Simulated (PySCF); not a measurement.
**PBE0/def2-TZVP (core potential) run of SnSe (SMILES [Se][Sn])**

Aim: the energy change on altering one bond length of SnSe at PBE0/def2-TZVP (core potential), from 2 runs. 

Program for the calculation: PySCF 2.14.0.

1 further run of the same task is left out (set aside as unsound or not needed). Runs told in other sessions of the task aren't counted.

## 1. The molecule

SnSe has 2 atoms, charge 0, and is taken as a singlet. As SMILES, `[Se][Sn]`. Geometry: a GFN2-xTB relaxation, a rough one for these elements and not checked as a minimum.

Bond lengths: Se1–Sn2 2.338 Å.

## 2. A single-point energy at PBE0/def2-TZVP (core potential)

File run.py:

```python
# SnSe
from pyscf import gto, dft

mol = gto.Mole()
mol.atom = '''
Se   0.000000   0.000000   0.000000
Sn   0.000000   0.000000   2.338340
'''
mol.max_memory = 1860
mol.spin = 0
mol.basis = 'def2-tzvp'
mol.verbose = 4
mol.ecp = {'Sn': 'def2-svp'}
mol.build()

mf = dft.RKS(mol)
mf.xc = 'pbe0'
mf.grids.level = 5
mf.conv_tol = 1e-10
mf.kernel()
if not mf.converged:
    mf = mf.newton().run(mf.mo_coeff, mf.mo_occ)

etot = mf.e_tot
print('Final energy', etot)
```

Started as:

```bash
OMP_NUM_THREADS=1 python run.py
```

Log:

```text
<dir> SyntaxWarning: invalid escape sequence '\W'
  S = {(paw_set(r)[0], bool(re.search(r"spin_orbit\W+true|paw_fr", str((r.get("files") or {}).get("input") or "")) or re.search("(?i)spin.orbit\W+(value\W+)?(true|yes)|value\W+spin-orbit", json.dumps(r.get("inputs"), default=str)))) for r in records}

PySCF version 2.14.0

[INPUT] num. atoms = 2
[INPUT] num. electrons = 56
[INPUT] charge = 0
[INPUT] spin (= nelec alpha-beta = 2S) = 0
[INPUT] symmetry False subgroup None
[INPUT] Mole.unit = angstrom
[INPUT] Symbol           X                Y                Z      unit          X                Y                Z       unit  Magmom
[INPUT]  1 Se     0.000000000000   0.000000000000   0.000000000000 AA    0.000000000000   0.000000000000   0.000000000000 Bohr   0.0
[INPUT]  2 Sn     0.000000000000   0.000000000000   2.338340000000 AA    0.000000000000   0.000000000000   4.418822186115 Bohr   0.0

nuclear repulsion = 169.275876804981
number of shells = 32
number of NR pGTOs = 194
number of NR cGTOs = 98
basis = def2-tzvp
ecp = {'Sn': 'def2-svp'}

******** <class 'pyscf.dft.rks.RKS'> ********
method = RKS
initial guess = minao
damping factor = 0
level_shift factor = 0
DIIS = <class 'pyscf.scf.diis.CDIIS'>
diis_start_cycle = 1
diis_space = 8
diis_damp = 0
SCF conv_tol = 1e-10
SCF conv_tol_grad = None
SCF max_cycles = 50
direct_scf = True
direct_scf_tol = 1e-13
XC library pyscf.dft.libxc version 7.0.0
    S. Lehtola, C. Steigemann, M. J.T. Oliveira, and M. A.L. Marques.,  SoftwareX 7, 1–5 (2018)
XC functionals = pbe0
radial grids:
    Treutler-Ahlrichs [JCP 102, 346 (1995); DOI:10.1063/1.469408] (M4) radial grids

becke partition: Becke, JCP 88, 2547 (1988); DOI:10.1063/1.454033
pruning grids: <function nwchem_prune>
grids dens level: 5
symmetrized grids: False
atomic radii adjust function: <function treutler_atomic_radii_adjust>
small_rho_cutoff = 0
Set gradient conv threshold to 1e-05
Initial guess from minao.
tot grids = 91744
init E= -2577.99161149845
  HOMO = -0.668356774495869  LUMO = -0.510778238689358  gap/eV = 4.28793
cycle= 1 E= -2612.96846618536  delta_E=  -35  |g|= 3.18  |ddm|= 30.5
  HOMO = -0.0497488530178562  LUMO = 0.0247356495156785  gap/eV = 2.02683
cycle= 2 E= -2552.10828598307  delta_E= 60.9  |g|= 11.6  |ddm|= 20.8
  HOMO = -0.225346250013473  LUMO = -0.0451504076339355  gap/eV = 4.90338
cycle= 3 E= -2615.1522014705  delta_E=  -63  |g|= 1.24  |ddm|=   19
  HOMO = -0.169040072223228  LUMO = -0.0483144210646073  gap/eV = 3.28511
cycle= 4 E= -2615.49448586962  delta_E= -0.342  |g|= 0.835  |ddm|= 1.96
  HOMO = -0.258377313277279  LUMO = -0.0840116039209679  gap/eV = 4.74473
cycle= 5 E= -2615.60781441313  delta_E= -0.113  |g|= 0.251  |ddm|= 0.963
  HOMO = -0.25250352787128  LUMO = -0.0985609969222049  gap/eV = 4.18899
cycle= 6 E= -2615.63051896633  delta_E= -0.0227  |g|= 0.0818  |ddm|= 0.488
  HOMO = -0.260876779001139  LUMO = -0.0964751913027376  gap/eV = 4.47360
cycle= 7 E= -2615.6325908713  delta_E= -0.00207  |g|= 0.0128  |ddm|= 0.101
  HOMO = -0.258836094464522  LUMO = -0.0946764160133562  gap/eV = 4.46701
cycle= 8 E= -2615.63264562305  delta_E= -5.48e-05  |g|= 0.000491  |ddm|= 0.0172
  HOMO = -0.258854204173077  LUMO = -0.0946920524001647  gap/eV = 4.46708
cycle= 9 E= -2615.63264567581  delta_E= -5.28e-08  |g|= 0.000295  |ddm|= 0.00127
  HOMO = -0.258826443141187  LUMO = -0.0946571179821063  gap/eV = 4.46727
cycle= 10 E= -2615.63264570441  delta_E= -2.86e-08  |g|= 0.000116  |ddm|= 0.000524
  HOMO = -0.258823574617672  LUMO = -0.0946590644040125  gap/eV = 4.46714
cycle= 11 E= -2615.63264570879  delta_E= -4.38e-09  |g|= 2.13e-05  |ddm|= 0.00015
  HOMO = -0.258826518396251  LUMO = -0.0946593409328678  gap/eV = 4.46722
cycle= 12 E= -2615.63264570903  delta_E= -2.39e-10  |g|= 3.44e-06  |ddm|= 3.54e-05
  HOMO = -0.258826274526676  LUMO = -0.0946594047115149  gap/eV = 4.46721
cycle= 13 E= -2615.63264570903  delta_E= -2.27e-12  |g|= 7.84e-07  |ddm|= 4.57e-06
  HOMO = -0.258826101313421  LUMO = -0.0946594830799273  gap/eV = 4.46720
Extra cycle  E= -2615.63264570903  delta_E= -4.09e-12  |g|= 2.1e-06  |ddm|= 3.5e-06
converged SCF energy = -2615.63264570903
Final energy -2615.632645709035
```

Wall time 12 s (1 thread of Arm Neoverse V1, shared host); peak memory 0.47 GiB.

## 3. The distorted shape at the same level

File calc.py:

```python
from pyscf import gto, dft

mol = gto.Mole()
mol.atom = '''
Se     0.000000     0.000000    -0.662840
Sn     0.000000     0.000000     4.418822
'''
mol.ecp = {'Sn': 'def2-svp'}
mol.unit = 'bohr'
mol.spin = 0
mol.verbose = 4
mol.max_memory = 1860
mol.basis = 'def2-tzvp'
mol.build()

mf = dft.RKS(mol, xc='pbe0')
mf.grids.level = 5
mf.conv_tol = 1e-10
mf.kernel()
if not mf.converged:
    mf = mf.newton().run(mf.mo_coeff, mf.mo_occ)

e_tot = mf.e_tot
print(f'total energy: {e_tot:.8f} hartree')
```

Started as:

```bash
OMP_NUM_THREADS=1 python calc.py
```

Log:

```text
<dir> SyntaxWarning: invalid escape sequence '\W'
  S = {(paw_set(r)[0], bool(re.search(r"spin_orbit\W+true|paw_fr", str((r.get("files") or {}).get("input") or "")) or re.search("(?i)spin.orbit\W+(value\W+)?(true|yes)|value\W+spin-orbit", json.dumps(r.get("inputs"), default=str)))) for r in records}

PySCF version 2.14.0

[INPUT] num. atoms = 2
[INPUT] num. electrons = 56
[INPUT] charge = 0
[INPUT] spin (= nelec alpha-beta = 2S) = 0
[INPUT] symmetry False subgroup None
[INPUT] Mole.unit = bohr
[INPUT] Symbol           X                Y                Z      unit          X                Y                Z       unit  Magmom
[INPUT]  1 Se     0.000000000000   0.000000000000  -0.350759822486 AA    0.000000000000   0.000000000000  -0.662840000000 Bohr   0.0
[INPUT]  2 Sn     0.000000000000   0.000000000000   2.338339901512 AA    0.000000000000   0.000000000000   4.418822000000 Bohr   0.0

nuclear repulsion = 147.195937077279
number of shells = 32
number of NR pGTOs = 194
number of NR cGTOs = 98
basis = def2-tzvp
ecp = {'Sn': 'def2-svp'}

******** <class 'pyscf.dft.rks.RKS'> ********
method = RKS
initial guess = minao
damping factor = 0
level_shift factor = 0
DIIS = <class 'pyscf.scf.diis.CDIIS'>
diis_start_cycle = 1
diis_space = 8
diis_damp = 0
SCF conv_tol = 1e-10
SCF conv_tol_grad = None
SCF max_cycles = 50
direct_scf = True
direct_scf_tol = 1e-13
XC library pyscf.dft.libxc version 7.0.0
    S. Lehtola, C. Steigemann, M. J.T. Oliveira, and M. A.L. Marques.,  SoftwareX 7, 1–5 (2018)
XC functionals = pbe0
radial grids:
    Treutler-Ahlrichs [JCP 102, 346 (1995); DOI:10.1063/1.469408] (M4) radial grids

becke partition: Becke, JCP 88, 2547 (1988); DOI:10.1063/1.454033
pruning grids: <function nwchem_prune>
grids dens level: 5
symmetrized grids: False
atomic radii adjust function: <function treutler_atomic_radii_adjust>
small_rho_cutoff = 0
Set gradient conv threshold to 1e-05
[... 1 set-up line as earlier in the session ...]
tot grids = 91744
init E= -2577.83212258201
  HOMO = -0.641837267074968  LUMO = -0.487364481650676  gap/eV = 4.20342
cycle= 1 E= -2611.75926263529  delta_E= -33.9  |g|= 3.36  |ddm|= 30.2
  HOMO = -0.204419461379084  LUMO = -0.0724434540619893  gap/eV = 3.59125
cycle= 2 E= -2541.04205916922  delta_E= 70.7  |g|=  9.9  |ddm|= 15.6
  HOMO = -0.264026635723424  LUMO = -0.057693858501161  gap/eV = 5.61460
cycle= 3 E= -2614.99468513526  delta_E=  -74  |g|= 1.21  |ddm|= 13.3
  HOMO = -0.124632578002895  LUMO = -0.0423414657104515  gap/eV = 2.23926
cycle= 4 E= -2614.30341313926  delta_E= 0.691  |g|= 1.77  |ddm|= 2.97
  HOMO = -0.246968202203465  LUMO = -0.0867765641635322  gap/eV = 4.35904
cycle= 5 E= -2615.46433189111  delta_E= -1.16  |g|= 0.516  |ddm|= 2.14
  HOMO = -0.222465827417637  LUMO = -0.118356699037635  gap/eV = 2.83295
cycle= 6 E= -2615.59998156591  delta_E= -0.136  |g|= 0.107  |ddm|= 0.852
  HOMO = -0.239642706318022  LUMO = -0.114330018746359  gap/eV = 3.40993
cycle= 7 E= -2615.59403230477  delta_E= 0.00595  |g|= 0.124  |ddm|= 0.166
  HOMO = -0.239258459704035  LUMO = -0.11571668620339  gap/eV = 3.36174
cycle= 8 E= -2615.59944652742  delta_E= -0.00541  |g|= 0.0646  |ddm|= 0.0781
  HOMO = -0.237493510724163  LUMO = -0.115279487494544  gap/eV = 3.32561
cycle= 9 E= -2615.60015299986  delta_E= -0.000706  |g|= 0.0471  |ddm|= 0.0254
  HOMO = -0.235397873692008  LUMO = -0.116174015355696  gap/eV = 3.24425
cycle= 10 E= -2615.60117912393  delta_E= -0.00103  |g|= 0.00386  |ddm|= 0.0495
  HOMO = -0.235346973596502  LUMO = -0.11620549574822  gap/eV = 3.24200
cycle= 11 E= -2615.60118508204  delta_E= -5.96e-06  |g|= 0.000355  |ddm|= 0.00433
  HOMO = -0.235332452296216  LUMO = -0.116214991314184  gap/eV = 3.24135
cycle= 12 E= -2615.6011850655  delta_E= 1.65e-08  |g|= 0.000381  |ddm|= 0.00053
  HOMO = -0.235359014598246  LUMO = -0.116221015022199  gap/eV = 3.24191
cycle= 13 E= -2615.60118512744  delta_E= -6.19e-08  |g|= 4.38e-05  |ddm|= 0.000376
  HOMO = -0.235358084433795  LUMO = -0.116217271764132  gap/eV = 3.24199
cycle= 14 E= -2615.60118512825  delta_E= -8.06e-10  |g|= 9.99e-06  |ddm|= 6.14e-05
  HOMO = -0.235358940240383  LUMO = -0.116217495220208  gap/eV = 3.24200
cycle= 15 E= -2615.60118512828  delta_E= -3.37e-11  |g|= 1.52e-06  |ddm|= 1.1e-05
  HOMO = -0.235359363620783  LUMO = -0.116217427633045  gap/eV = 3.24202
Extra cycle  E= -2615.60118512827  delta_E= 1.27e-11  |g|= 5.03e-06  |ddm|= 7.23e-06
converged SCF energy = -2615.60118512827
total energy: -2615.60118513 hartree
```

Wall time 13 s (1 thread of Arm Neoverse V1, shared host); peak memory 0.47 GiB.

## 4. What came out

At PBE0/def2-TZVP (core potential):

| quantity | value |
| --- | --- |
| first shape: total energy | -2615.63265 Eh |
| first shape: dipole moment | 3.18 D |
| first shape: HOMO energy | -7.04 eV |
| first shape: LUMO energy | -2.58 eV |
| first shape: HOMO–LUMO gap | 4.47 eV |
| distorted shape: total energy | -2615.60119 Eh |
| distorted shape: dipole moment | 4.66 D |
| distorted shape: HOMO energy | -6.40 eV |
| distorted shape: LUMO energy | -3.16 eV |
| distorted shape: HOMO–LUMO gap | 3.24 eV |
| energy change with the Se1–Sn2 bond stretched from 2.338 to 2.689 Å | 0.856 eV |

With the Se1–Sn2 bond stretched from 2.338 to 2.689 Å the energy rises by 0.86 eV (19.7 kcal/mol). The first shape isn't relaxed at this level, so the change isn't measured from a minimum.
